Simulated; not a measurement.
# CuB5: what a guessed cell relaxes into

Where does this trial cell of CuB5 go when cell and atoms are let free?

Program: an electronic-structure code. Level of theory: DFT PBE, scalar-relativistic, plane waves, PAW. These are calculated values, not measurements.

1 further run of the same task is left out (it didn't finish).

### Step 1. The system as given

The structure is cubic, space group F-43m (No. 216). The conventional cell has a = 5.785 Å, b = 5.785 Å, c = 5.785 Å, α = 90.00°, β = 90.00°, γ = 90.00°. Cu (site symmetry -43m) is surrounded by 16 B at 2.40 to 2.51 Å. B (site symmetry 3m) has 9 B at 2.03 to 2.40 Å and 3 Cu at 2.40 Å as nearest neighbours. Around B (site symmetry -43m) lie 12 B at 2.40 Å and 4 Cu at 2.51 Å.

Coordinates:

```xyz
6
Lattice="0.0000 2.8926 2.8926 2.8926 0.0000 2.8926 2.8926 2.8926 0.0000" Properties=species:S:1:pos:R:3 pbc="T T T"
Cu    0.0000    0.0000    0.0000
B     3.6097    2.1755    3.6097
B     2.1755    2.1755    2.1755
B     4.3389    4.3389    4.3389
B     2.1755    3.6097    3.6097
B     3.6097    3.6097    2.1755
```

The cell is invented: species swapped into a database cell of HoCu5 (F-43m, No. 216), with Cu on the Ho sites and B on the Cu sites. The dimensions are guesses.

### Step 2. Probe: one point on a coarse mesh

input.yaml reads:

```yaml
crystal:
  lattice:
    - [0.0, 2.8925859, 2.8925859]
    - [2.8925859, 0.0, 2.8925859]
    - [2.8925859, 2.8925859, 0.0]
  atoms:
    - { symbol: Cu, position: [0.0, 0.0, 0.0] }
    - { symbol: B, position: [0.37604715, 0.87185854, 0.37604715] }
    - { symbol: B, position: [0.37604715, 0.37604715, 0.37604715] }
    - { symbol: B, position: [0.75, 0.75, 0.75] }
    - { symbol: B, position: [0.87185854, 0.37604715, 0.37604715] }
    - { symbol: B, position: [0.37604715, 0.37604715, 0.87185854] }
basis:
  ecutwfc: 420
kpoints:
  mp_grid: { grid: [6, 6, 6] }
hamiltonian:
  xc: pbe
scf:
  occupations: { method: gaussian, width: 0.1 }
  lower_state_search: "off"
output:
  forces: true
  stress: true
  eigenvalues: true
```

On the command line:

```sh
$ dft run input.yaml --threads 1 --pin off --max-ram 2048MiB --backend cpu --events-out ev --progress --plain --runs-dir out
```

Standard output, cut to the lines that bear on the results:

```text
Warning: RAYON_NUM_THREADS=1 ignored (pool sized by the plan → 1); use --threads N
[...]
Pseudopotentials: kind: paw
Pseudopotential: Cu, paw, valence charge 19, recommended cutoff 420 eV (normal), Cu.paw
Pseudopotential: B, paw, valence charge 3, recommended cutoff 420 eV (normal), B.paw
Functional definition: PBE
[...]
Crystal: 6 atoms, lattice volume = 48.405 Å³
Basis set: ecut = 420 eV, 941 PW (Γ), exchange–correlation on 60×60×60 points (8 copies of the dense FFT grid, shifted against one another)
Bands: 23, of which v1, the nominal top of the filled ones, is band 17 counted from 1 (16 counted from 0)
Symmetry: 24 space group operations
Space group: F-43m (ITA 216), of the structure as read, at distance tolerance 3.6e-5 Å
[...]
Free energy (F): -7395.960820 eV
[...]
E sigma→0 (E₀):  -7395.946806 eV
Entropy (-TS):   -0.028029 eV (-4.671 meV/atom)
Fermi energy:    12.870890 eV
[...]
--- Forces (eV/Å), atoms counted from 1 ---
  atom   1  Cu     0.00000000     0.00000000    -0.00000000
  atom   2  B     -0.04184139     0.04184139    -0.04184139
  atom   3  B      0.04184139     0.04184139     0.04184139
  atom   4  B      0.00000000    -0.00000000     0.00000000
  atom   5  B      0.04184139    -0.04184139    -0.04184139
  atom   6  B     -0.04184139    -0.04184139     0.04184139
[...]
--- Stress (GPa, compression-positive) ---
      -17.266051      -0.000000      -0.000000
       -0.000000     -17.266051       0.000000
       -0.000000       0.000000     -17.266051
  P = ⅓ Tr σ = -17.2661 GPa (-172.661 kbar)
--- Band table (eV; the first three rows and the last of 16) ---
[... band rows left out ...]
[...]
```

Run time: 1.6 s. Hardware: 1 thread of Arm Neoverse V2, shared host; peak memory 0.3 GiB.

From the probe: pressure -17.3 GPa, largest force 0.07 eV/Å, gap on this mesh none (metal). A cheap, loose relaxation comes first.

### Step 3. Coarse relaxation

Edit input.yaml of step 2 so:

```diff
@@ -25 +25,6 @@
   eigenvalues: true
+relax:
+  adjacent_minimum: "off"
+  f_tol: 0.04
+  max_steps: 70
+  cell: { stress_tol: 0.4 }
```

On the command line:

```sh
$ dft run input.yaml --threads 1 --pin off --max-ram 2048MiB --backend cpu --events-out ev --progress --plain --runs-dir out
```

Standard output:

```text
Warning: RAYON_NUM_THREADS=1 ignored (pool sized by the plan → 1); use --threads N
Engine: dft, aarch64-unknown-linux-gnu
[... 4 set-up lines as earlier in the session ...]
  parameter kappa = 0.804
  parameter beta = 0.06672455060314922
  exchange = pbe_x(kappa = kappa, mu = beta*pi^2/3)
  correlation = pbe_c(beta = beta)
Crystal: 6 atoms, lattice volume = 48.405 Å³
Basis set: ecut = 420 eV, 941 PW (Γ), exchange–correlation on 60×60×60 points (8 copies of the dense FFT grid, shifted against one another)
Bands: 23, of which v1, the nominal top of the filled ones, is band 17 counted from 1 (16 counted from 0)
[... 2 set-up lines as earlier in the session ...]
k-points: 16 of 216 (time reversal used)
Non-local potential: Cu, projectors of the file, l = 0: 3, l = 1: 2, l = 2: 3, l = 3: 1
Non-local potential: B, projectors of the file, l = 0: 2, l = 1: 2, l = 2: 1
PAW form: soft (Blöchl's): semilocal exchange-correlation on the pseudo side does not see the compensation charge
PAW one-centre angular grid: Cu, 590 points (default); XC on 64 Gauss nodes
PAW one-centre angular grid: B, 110 points (default); XC on 64 Gauss nodes
Initial density: superposition of atomic densities (neutral atoms: chi_scale 0, normalization atom), corrected by the library's trained network
Initial wavefunctions: pseudopotential atomic-orbital guess
Functional: x = pbe(κ = 0.804, μ = 0.2195149727645171), c = pbe(β = 0.06672455060314922)
SCF iter   1: F=—  HF=-7395.961762 eV  |F-HF|=—  |Δ(HF+E_count)|=         —  Δρ=6.94e-3  dr2=1.23e-2  ethr=1.77e-3  ⟨swp⟩=5.5  Hψ=1473  notcnv=0
preconditioner: auto → Kerker (q_TF=auto, 2.572 Å⁻¹)  [metal: Δε(μ)=0.019 eV  Ē_g=8.614 eV  σ=0.100 eV  W_gap=0.10  n_scr=14 (ndim 8)  ℏωp=27.2 eV  f_vac=0.000  D(μ)=5.54/eV (n_scr^D=64)]
SCF iter   2: F=—  HF=-7395.960911 eV  |F-HF|=—  |Δ(HF+E_count)|=   8.51e-4  Δρ=2.46e-3  dr2=1.90e-3  ethr=3.61e-5  ⟨swp⟩=2.2  Hψ=633  notcnv=0
SCF iter   3: F=—  HF=-7395.960883 eV  |F-HF|=—  |Δ(HF+E_count)|=   2.80e-5  Δρ=1.52e-3  dr2=6.04e-4  ethr=5.58e-6  ⟨swp⟩=1.1  Hψ=367  notcnv=0
SCF iter   4: F=—  HF=-7395.960825 eV  |F-HF|=—  |Δ(HF+E_count)|=   5.78e-5  Δρ=1.50e-4  dr2=1.16e-5  ethr=1.78e-6  ⟨swp⟩=2.1  Hψ=515  notcnv=0
SCF iter   5: F=—  HF=-7395.960821 eV  |F-HF|=—  |Δ(HF+E_count)|=   4.87e-6  Δρ=8.83e-5  dr2=4.01e-6  ethr=3.42e-8  ⟨swp⟩=2.4  Hψ=630  notcnv=0
SCF iter   6: F=—  HF=-7395.960820 eV  |F-HF|=—  |Δ(HF+E_count)|=   3.31e-7  Δρ=6.30e-6  dr2=2.48e-8  ethr=2.94e-10  ⟨swp⟩=5.2  Hψ=1472  notcnv=0
SCF iter   7: F=-7395.960820 eV  HF=-7395.960820 eV  |F-HF|=2.56e-10  |Δ(HF+E_count)|=   1.29e-9  Δρ=2.27e-6  dr2=1.71e-9  ethr=7.30e-11  ⟨swp⟩=3.1  Hψ=990  notcnv=0
SCF 1 converged in 7 iterations: F = -7395.960820 eV  dr2 = 1.71e-9
relax step   1: F+E_penalty+E_count = -7395.96082025 eV  Δ(F+E_penalty+E_count) = +0.000e0 eV  max|allowed force component| = 4.184e-2 eV/Å  Δτ_max = 0.0000 Å  P = -17.266 GPa  Ω = 48.405 Å³  (7 SCF iters, dr2 threshold 1.00e-7 eV, accepted)
Crystal: 6 atoms, lattice volume = 45.500 Å³
Basis set: ecut = 420 eV, 893 PW (Γ), exchange–correlation on 60×60×60 points (8 copies of the dense FFT grid, shifted against one another)
Initial density: handed on by an earlier stage of this run
Initial wavefunctions: those handed on with the density
iter 1 solved again at ethr=1.00e-3 eV; its pass at ethr=3.10e-3 eV (dr2=3.41e-1 eV) is discarded
SCF iter   1: F=—  HF=-7396.258173 eV  |F-HF|=—  |Δ(HF+E_count)|=         —  Δρ=2.78e-2  dr2=3.43e-1  ethr=1.00e-3  ⟨swp⟩=1.0  Hψ=1987  notcnv=0
preconditioner: auto → Kerker (q_TF=auto, 2.599 Å⁻¹)  [metal: Δε(μ)=0.049 eV  Ē_g=8.932 eV  σ=0.100 eV  W_gap=0.26  n_scr=14 (ndim 8)  ℏωp=28.1 eV  f_vac=0.000  D(μ)=5.22/eV (n_scr^D=64)]
SCF iter   2: F=—  HF=-7396.219535 eV  |F-HF|=—  |Δ(HF+E_count)|=   3.86e-2  Δρ=7.75e-3  dr2=4.99e-2  ethr=1.00e-3  ⟨swp⟩=1.9  Hψ=438  notcnv=0
SCF iter   3: F=—  HF=-7396.208465 eV  |F-HF|=—  |Δ(HF+E_count)|=   1.11e-2  Δρ=4.69e-3  dr2=1.57e-2  ethr=1.47e-4  ⟨swp⟩=1.3  Hψ=438  notcnv=0
SCF iter   4: F=—  HF=-7396.206043 eV  |F-HF|=—  |Δ(HF+E_count)|=   2.42e-3  Δρ=8.45e-4  dr2=4.24e-4  ethr=4.61e-5  ⟨swp⟩=1.6  Hψ=449  notcnv=0
SCF iter   5: F=—  HF=-7396.206040 eV  |F-HF|=—  |Δ(HF+E_count)|=   2.84e-6  Δρ=2.11e-4  dr2=1.42e-5  ethr=1.25e-6  ⟨swp⟩=2.6  Hψ=652  notcnv=0
SCF iter   6: F=—  HF=-7396.206047 eV  |F-HF|=—  |Δ(HF+E_count)|=   6.43e-6  Δρ=3.70e-5  dr2=7.18e-7  ethr=4.18e-8  ⟨swp⟩=2.1  Hψ=612  notcnv=0
SCF iter   7: F=-7396.206046 eV  HF=-7396.206046 eV  |F-HF|=3.58e-9  |Δ(HF+E_count)|=   3.08e-8  Δρ=6.72e-6  dr2=1.47e-8  ethr=1.76e-9  ⟨swp⟩=6.1  Hψ=1572  notcnv=0
SCF 2 converged in 7 iterations: F = -7396.206046 eV  dr2 = 1.47e-8
relax step   2: F+E_penalty+E_count = -7396.20604649 eV  Δ(F+E_penalty+E_count) = -2.452e-1 eV  max|allowed force component| = 8.093e-2 eV/Å  Δτ_max = 0.0008 Å  P = -8.814 GPa  Ω = 45.500 Å³  energy of the carried Pulay correction = +4.106e-3 eV  (7 SCF iters, dr2 threshold 6.00e-7 eV, accepted)
Crystal: 6 atoms, lattice volume = 42.771 Å³
Basis set: ecut = 420 eV, 869 PW (Γ), exchange–correlation on 60×60×60 points (8 copies of the dense FFT grid, shifted against one another)
iter 1 solved again at ethr=1.13e-3 eV; its pass at ethr=3.10e-3 eV (dr2=3.86e-1 eV) is discarded
SCF iter   1: F=—  HF=-7396.341667 eV  |F-HF|=—  |Δ(HF+E_count)|=         —  Δρ=3.02e-2  dr2=3.88e-1  ethr=1.13e-3  ⟨swp⟩=1.0  Hψ=1997  notcnv=0
preconditioner: auto → Kerker (q_TF=auto, 2.626 Å⁻¹)  [metal: Δε(μ)=0.048 eV  Ē_g=9.404 eV  σ=0.100 eV  W_gap=0.26  n_scr=14 (ndim 8)  ℏωp=29.0 eV  f_vac=0.000  D(μ)=3.05/eV (n_scr^D=26)]
SCF iter   2: F=—  HF=-7396.295313 eV  |F-HF|=—  |Δ(HF+E_count)|=   4.64e-2  Δρ=8.62e-3  dr2=5.98e-2  ethr=1.13e-3  ⟨swp⟩=1.9  Hψ=439  notcnv=0
SCF iter   3: F=—  HF=-7396.281175 eV  |F-HF|=—  |Δ(HF+E_count)|=   1.41e-2  Δρ=5.45e-3  dr2=1.93e-2  ethr=1.76e-4  ⟨swp⟩=2.1  Hψ=538  notcnv=0  defer=2
SCF iter   4: F=—  HF=-7396.278025 eV  |F-HF|=—  |Δ(HF+E_count)|=   3.15e-3  Δρ=1.01e-3  dr2=5.23e-4  ethr=5.67e-5  ⟨swp⟩=2.0  Hψ=499  notcnv=0  defer=2
SCF iter   5: F=—  HF=-7396.278042 eV  |F-HF|=—  |Δ(HF+E_count)|=   1.68e-5  Δρ=2.57e-4  dr2=2.16e-5  ethr=1.54e-6  ⟨swp⟩=2.6  Hψ=632  notcnv=0  defer=2
SCF iter   6: F=—  HF=-7396.278055 eV  |F-HF|=—  |Δ(HF+E_count)|=   1.32e-5  Δρ=4.05e-5  dr2=9.39e-7  ethr=6.35e-8  ⟨swp⟩=2.6  Hψ=665  notcnv=0  defer=2
SCF iter   7: F=-7396.278055 eV  HF=-7396.278055 eV  |F-HF|=2.61e-8  |Δ(HF+E_count)|=   1.22e-7  Δρ=7.58e-6  dr2=3.24e-8  ethr=1.76e-9  ⟨swp⟩=6.7  Hψ=1690  notcnv=0
SCF 3 converged in 7 iterations: F = -7396.278055 eV  dr2 = 3.24e-8
relax step   3: F+E_penalty+E_count = -7396.27805524 eV  Δ(F+E_penalty+E_count) = -7.201e-2 eV  max|allowed force component| = 8.295e-2 eV/Å  Δτ_max = 0.0102 Å  P = +2.225 GPa  Ω = 42.771 Å³  energy of the carried Pulay correction = +8.203e-3 eV  (7 SCF iters, dr2 threshold 6.00e-7 eV, accepted)
Crystal: 6 atoms, lattice volume = 43.214 Å³
iter 1 solved again at ethr=2.96e-5 eV; its pass at ethr=3.10e-3 eV (dr2=1.01e-2 eV) is discarded
SCF iter   1: F=—  HF=-7396.286130 eV  |F-HF|=—  |Δ(HF+E_count)|=         —  Δρ=4.62e-3  dr2=9.99e-3  ethr=2.96e-5  ⟨swp⟩=1.1  Hψ=1643  notcnv=0
preconditioner: auto → Kerker (q_TF=auto, 2.621 Å⁻¹)  [metal: Δε(μ)=0.092 eV  Ē_g=9.477 eV  σ=0.100 eV  W_gap=0.41  n_scr=14 (ndim 8)  ℏωp=28.8 eV  f_vac=0.000  D(μ)=4.01/eV (n_scr^D=58)]
SCF iter   2: F=—  HF=-7396.284548 eV  |F-HF|=—  |Δ(HF+E_count)|=   1.58e-3  Δρ=1.52e-3  dr2=1.86e-3  ethr=2.94e-5  ⟨swp⟩=1.0  Hψ=368  notcnv=0
SCF iter   3: F=—  HF=-7396.283971 eV  |F-HF|=—  |Δ(HF+E_count)|=   5.77e-4  Δρ=9.56e-4  dr2=5.24e-4  ethr=5.46e-6  ⟨swp⟩=2.4  Hψ=562  notcnv=0
SCF iter   4: F=—  HF=-7396.283855 eV  |F-HF|=—  |Δ(HF+E_count)|=   1.16e-4  Δρ=2.23e-4  dr2=1.10e-5  ethr=1.54e-6  ⟨swp⟩=2.6  Hψ=548  notcnv=0
SCF iter   5: F=—  HF=-7396.283857 eV  |F-HF|=—  |Δ(HF+E_count)|=   1.58e-6  Δρ=2.62e-5  dr2=2.40e-7  ethr=3.23e-8  ⟨swp⟩=2.3  Hψ=654  notcnv=0
SCF iter   6: F=-7396.283857 eV  HF=-7396.283857 eV  |F-HF|=7.68e-9  |Δ(HF+E_count)|=   6.88e-7  Δρ=8.85e-6  dr2=3.78e-8  ethr=7.06e-10  ⟨swp⟩=4.4  Hψ=1266  notcnv=0
SCF 4 converged in 6 iterations: F = -7396.283857 eV  dr2 = 3.78e-8
relax step   4: F+E_penalty+E_count = -7396.28385725 eV  Δ(F+E_penalty+E_count) = -5.802e-3 eV  max|allowed force component| = 4.794e-2 eV/Å  Δτ_max = 0.0075 Å  P = +0.167 GPa  Ω = 43.214 Å³  energy of the carried Pulay correction = +7.521e-3 eV  (6 SCF iters, dr2 threshold 6.00e-7 eV, accepted)
Crystal: 6 atoms, lattice volume = 43.226 Å³
iter 1 solved again at ethr=2.36e-5 eV; its pass at ethr=3.10e-3 eV (dr2=8.04e-3 eV) is discarded
SCF iter   1: F=—  HF=-7396.288592 eV  |F-HF|=—  |Δ(HF+E_count)|=         —  Δρ=3.20e-3  dr2=8.15e-3  ethr=2.36e-5  ⟨swp⟩=1.2  Hψ=1608  notcnv=0
preconditioner: auto → Kerker (q_TF=auto, 2.621 Å⁻¹)  [metal: Δε(μ)=0.087 eV  Ē_g=9.443 eV  σ=0.100 eV  W_gap=0.41  n_scr=14 (ndim 8)  ℏωp=28.8 eV  f_vac=0.000  D(μ)=3.81/eV (n_scr^D=58)]
SCF iter   2: F=—  HF=-7396.286694 eV  |F-HF|=—  |Δ(HF+E_count)|=   1.90e-3  Δρ=1.84e-3  dr2=2.84e-3  ethr=2.36e-5  ⟨swp⟩=1.0  Hψ=368  notcnv=0
SCF iter   3: F=—  HF=-7396.285635 eV  |F-HF|=—  |Δ(HF+E_count)|=   1.06e-3  Δρ=5.86e-4  dr2=1.00e-4  ethr=8.35e-6  ⟨swp⟩=2.0  Hψ=558  notcnv=0
SCF iter   4: F=—  HF=-7396.285598 eV  |F-HF|=—  |Δ(HF+E_count)|=   3.69e-5  Δρ=1.11e-4  dr2=2.25e-6  ethr=2.95e-7  ⟨swp⟩=2.1  Hψ=500  notcnv=0
iter 5 did not close the SCF: its close was put off for the readings that it lacked (scf_convergence_deferred on its scf_iter line)
SCF iter   5: F=-7396.285599 eV  HF=-7396.285599 eV  |F-HF|=2.04e-8  |Δ(HF+E_count)|=   1.12e-6  Δρ=1.87e-5  dr2=7.33e-8  ethr=6.61e-9  ⟨swp⟩=2.2  Hψ=576  notcnv=0
SCF iter   6: F=-7396.285599 eV  HF=-7396.285599 eV  |F-HF|=3.33e-10  |Δ(HF+E_count)|=   1.10e-8  Δρ=2.20e-6  dr2=2.07e-9  ethr=2.15e-10  ⟨swp⟩=2.4  Hψ=1267  notcnv=0
SCF 5 converged in 6 iterations: F = -7396.285599 eV  dr2 = 2.07e-9
relax step   5: F+E_penalty+E_count = -7396.28559915 eV  Δ(F+E_penalty+E_count) = -1.742e-3 eV  max|allowed force component| = 3.080e-3 eV/Å  Δτ_max = 0.0117 Å  P = +0.286 GPa  Ω = 43.226 Å³  energy of the carried Pulay correction = +7.503e-3 eV  (6 SCF iters, dr2 threshold 1.44e-7 eV, accepted)
Basis set: ecut = 420 eV, 869 PW (Γ), exchange–correlation on 54×54×54 points (8 copies of the dense FFT grid, shifted against one another)
Initial wavefunctions: pseudopotential atomic-orbital guess (no wavefunctions were taken with the density)
iter 1 solved again at ethr=2.00e-8 eV; its pass at ethr=3.10e-3 eV (dr2=6.81e-6 eV) is discarded
SCF iter   1: F=—  HF=-7396.279725 eV  |F-HF|=—  |Δ(HF+E_count)|=         —  Δρ=2.66e-4  dr2=3.99e-6  ethr=2.00e-8  ⟨swp⟩=3.2  Hψ=2483  notcnv=0
preconditioner: auto → Kerker (q_TF=auto, 2.621 Å⁻¹)  [metal: Δε(μ)=0.085 eV  Ē_g=9.445 eV  σ=0.100 eV  W_gap=0.40  n_scr=14 (ndim 8)  ℏωp=28.8 eV  f_vac=0.000  D(μ)=3.87/eV (n_scr^D=58)]
SCF iter   2: F=—  HF=-7396.279743 eV  |F-HF|=—  |Δ(HF+E_count)|=   1.78e-5  Δρ=2.26e-4  dr2=1.09e-5  ethr=1.17e-8  ⟨swp⟩=2.0  Hψ=644  notcnv=0
SCF iter   3: F=—  HF=-7396.279744 eV  |F-HF|=—  |Δ(HF+E_count)|=   1.09e-6  Δρ=6.70e-5  dr2=1.04e-6  ethr=1.17e-8  ⟨swp⟩=1.9  Hψ=622  notcnv=0
SCF iter   4: F=—  HF=-7396.279742 eV  |F-HF|=—  |Δ(HF+E_count)|=   1.91e-6  Δρ=6.13e-6  dr2=1.83e-8  ethr=3.05e-9  ⟨swp⟩=2.2  Hψ=551  notcnv=0
iter 5 did not close the SCF: its close was put off for the readings that it lacked (scf_convergence_deferred on its scf_iter line)
SCF iter   5: F=-7396.279742 eV  HF=-7396.279742 eV  |F-HF|=4.36e-10  |Δ(HF+E_count)|=   1.82e-8  Δρ=2.78e-6  dr2=5.90e-10  ethr=5.39e-11  ⟨swp⟩=2.0  Hψ=643  notcnv=0
SCF iter   6: F=-7396.279742 eV  HF=-7396.279742 eV  |F-HF|=1.82e-12  |Δ(HF+E_count)|=   1.15e-9  Δρ=2.96e-7  dr2=1.82e-11  ethr=1.74e-12  ⟨swp⟩=1.6  Hψ=1098  notcnv=0
SCF 6 converged in 6 iterations: F = -7396.279742 eV  dr2 = 1.82e-11
relax step   6: F+E_penalty+E_count = -7396.27974182 eV  Δ(F+E_penalty+E_count) = +5.857e-3 eV  max|allowed force component| = 4.097e-3 eV/Å  Δτ_max = 0.0000 Å  P = +0.193 GPa  Ω = 43.226 Å³  stress off target by 1.93e-1 GPa  SCF on the basis re-selected at this cell (its energy is not comparable with the rows above)  (6 SCF iters)
basis re-selected at this cell: Δ(F+E_penalty+E_count) = +5.857e-3 eV, ΔP = -0.093 GPa vs the last step (what re-selecting the basis moved, of the pressure what is left beyond the Pulay correction that the steps carried, after the strain that the cell walked since its last selection, with what the two solves' SCF thresholds leave and, on support functions, any second-order correction that the steps lacked; it is no measure of the basis error at this ecutwfc). The dense FFT grid was sized anew with the basis: this SCF ran on 27×27×27 points, the steps before it on 30×30×30, so part of this shift can come from that change (see relax.cell in the input reference). This SCF's stress stands 1.93e-1 GPa from its target on what of the cell is left free (relax.cell.stress_tol is 4.00e-1 GPa) and its largest allowed force component is 4.10e-3 eV/Å (relax.f_tol is 4.00e-2 eV/Å): within both
SCF converged after 6 iterations
Free energy (F): -7396.279742 eV
Harris-Foulkes:  -7396.279742 eV  (|F-HF|=1.82e-12)
Internal energy: -7396.260389 eV  (E = F + TS)
E sigma→0 (E₀):  -7396.270065 eV
Entropy (-TS):   -0.019353 eV (-3.225 meV/atom)
Fermi energy:    14.922100 eV
--- Per-component energies (eV) ---
  E_band       = -322.040509
  E_kinetic    = 530.866024
  E_local      = -5256.740677  (includes V_loc(G=0)·N_el)
  E_nonlocal   = 449.651838
  E_hartree    = 2360.324500
  E_xc         = -248.872250
  E_vxc        = -304.926961  (∫ρ·V_xc dr)
  E_paw        = -2053.504051  (= ΣΔE_a)
  E_vpaw       = -461.540045  (= ΣTr[D̂ρ^β])
  E_aug_tail   = 0.000266  (compensation charges beyond the density's cutoff)
  E_ewald      = -3177.986038
  E_smearing   = -0.019353  (= −TS)
  E_closure    = 0.000000  (closes the sum)
  Σ components = -7396.279742   (vs F -7396.279742, Δ=0.00e0)
--- Forces (eV/Å), atoms counted from 1 ---
  atom   1  Cu     0.00000000    -0.00000000    -0.00000000
  atom   2  B      0.00409684    -0.00409684     0.00409684
  atom   3  B     -0.00409684    -0.00409684    -0.00409684
  atom   4  B      0.00000000    -0.00000000    -0.00000000
  atom   5  B     -0.00409684     0.00409684     0.00409684
  atom   6  B      0.00409684     0.00409684    -0.00409684
  max |Σ_I F_I| component: 3.43e-16 eV/Å
--- Stress (GPa, compression-positive) ---
        0.193063      -0.000000      -0.000000
       -0.000000       0.193063       0.000000
       -0.000000       0.000000       0.193063
  P = ⅓ Tr σ = 0.1931 GPa (1.931 kbar)
--- Band table (eV; the first three rows and the last of 16) ---
  k-point 0: bands = ["-99.5103", "-56.8930", "-56.8930", "-56.8930", "-2.2346", "5.8244", "7.3285", "7.3285", "7.3285", "8.9645", "8.9645", "10.5353", "10.5353", "10.5353", "11.6327", "13.5406", "13.5406", "13.5406", "14.8417", "14.8417", "16.0235", "16.0235", "16.0235"]
  k-point 1: bands = ["-99.5103", "-56.8931", "-56.8930", "-56.8930", "-1.9092", "5.0508", "6.5212", "7.3110", "7.3110", "8.8274", "8.8274", "10.4129", "10.7121", "10.7121", "12.2174", "13.2780", "13.2780", "14.1607", "14.1607", "14.9512", "15.9798", "17.8721", "17.8721"]
  k-point 2: bands = ["-99.5102", "-56.8932", "-56.8931", "-56.8931", "-0.9610", "2.9139", "6.1104", "7.2400", "7.2400", "8.8583", "8.8583", "10.0386", "10.4440", "10.4440", "12.5354", "12.5354", "13.0047", "15.3649", "15.3649", "15.9828", "18.3384", "19.6879", "19.6879"]
  k-point 15: bands = ["-99.5102", "-56.8933", "-56.8932", "-56.8931", "1.2633", "2.0709", "3.5857", "4.4930", "7.7776", "8.8065", "9.7083", "9.7694", "10.0972", "10.3805", "11.4599", "14.1662", "14.6410", "17.0739", "17.8030", "18.1489", "18.9028", "19.4859", "20.7622"]
--- Relaxed structure (5 steps of the walk, 5 accepted, 1 SCFs on fresh bases) ---
  F+E_penalty+E_count = -7396.27974182 eV   max|allowed force component| = 4.097e-3 eV/Å   (the final SCF, on the basis selected at the relaxed cell)
  cell:  # Å, volume = 43.2259 Å³
    - [7.654997823409668e-33, 2.785509062724668, 2.785509062724668]
    - [2.785509062724668, -6.72509681192592e-33, 2.785509062724668]
    - [2.785509062724668, 2.785509062724668, -7.071422444681784e-33]
  atoms:
    - { symbol: Cu, position: [2.788832474830703e-17, 2.7875830712290265e-17, 2.7575973847887932e-17] }
    - { symbol: B, position: [0.3790599882408984, 0.8628200352773048, 0.37905998824089837] }
    - { symbol: B, position: [0.3790599882408984, 0.3790599882408984, 0.3790599882408984] }
    - { symbol: B, position: [0.7499999999999999, 0.7499999999999999, 0.7499999999999999] }
    - { symbol: B, position: [0.8628200352773048, 0.3790599882408984, 0.37905998824089837] }
    - { symbol: B, position: [0.3790599882408984, 0.3790599882408984, 0.8628200352773048] }
```

Wall time 11 s (1 thread of Arm Neoverse V2, shared host); peak memory 0.32 GiB.

The steps of the relaxation:

```
step  E - E(step 1) (eV/cell)  largest force component (eV/Å)  pressure (GPa)  volume (Å³)
   1                   0.0000                          0.0418          -17.27        48.40
   2                  -0.2452                          0.0809           -8.81        45.50
   3                  -0.3172                          0.0829            2.22        42.77
   4                  -0.3230                          0.0479            0.17        43.21
   5                  -0.3248                          0.0031            0.29        43.23
   6                  -0.3189                          0.0041            0.19        43.23
```

Step 1 is the start. Step 6 repeats the geometry before it on a plane-wave basis chosen anew for that cell, so its energy need not be comparable with the rows above.

Lengths and angles in the start's conventional setting:

|  | before | after | change |
| --- | --- | --- | --- |
| a (Å) | 5.785 | 5.571 | -3.7 % |
| b (Å) | 5.785 | 5.571 | -3.7 % |
| c (Å) | 5.785 | 5.571 | -3.7 % |
| volume (Å³/atom) | 8.07 | 7.20 | -10.7 % |
| shortest distance (Å) | 2.028 | 1.906 | -6.0 % |
| space group (0.01 Å) | F-43m | F-43m | same |

Forces and stress were held to the start's 24 operations: a distortion of lower symmetry was not tested.

(Part 1 of 2 ends here.)
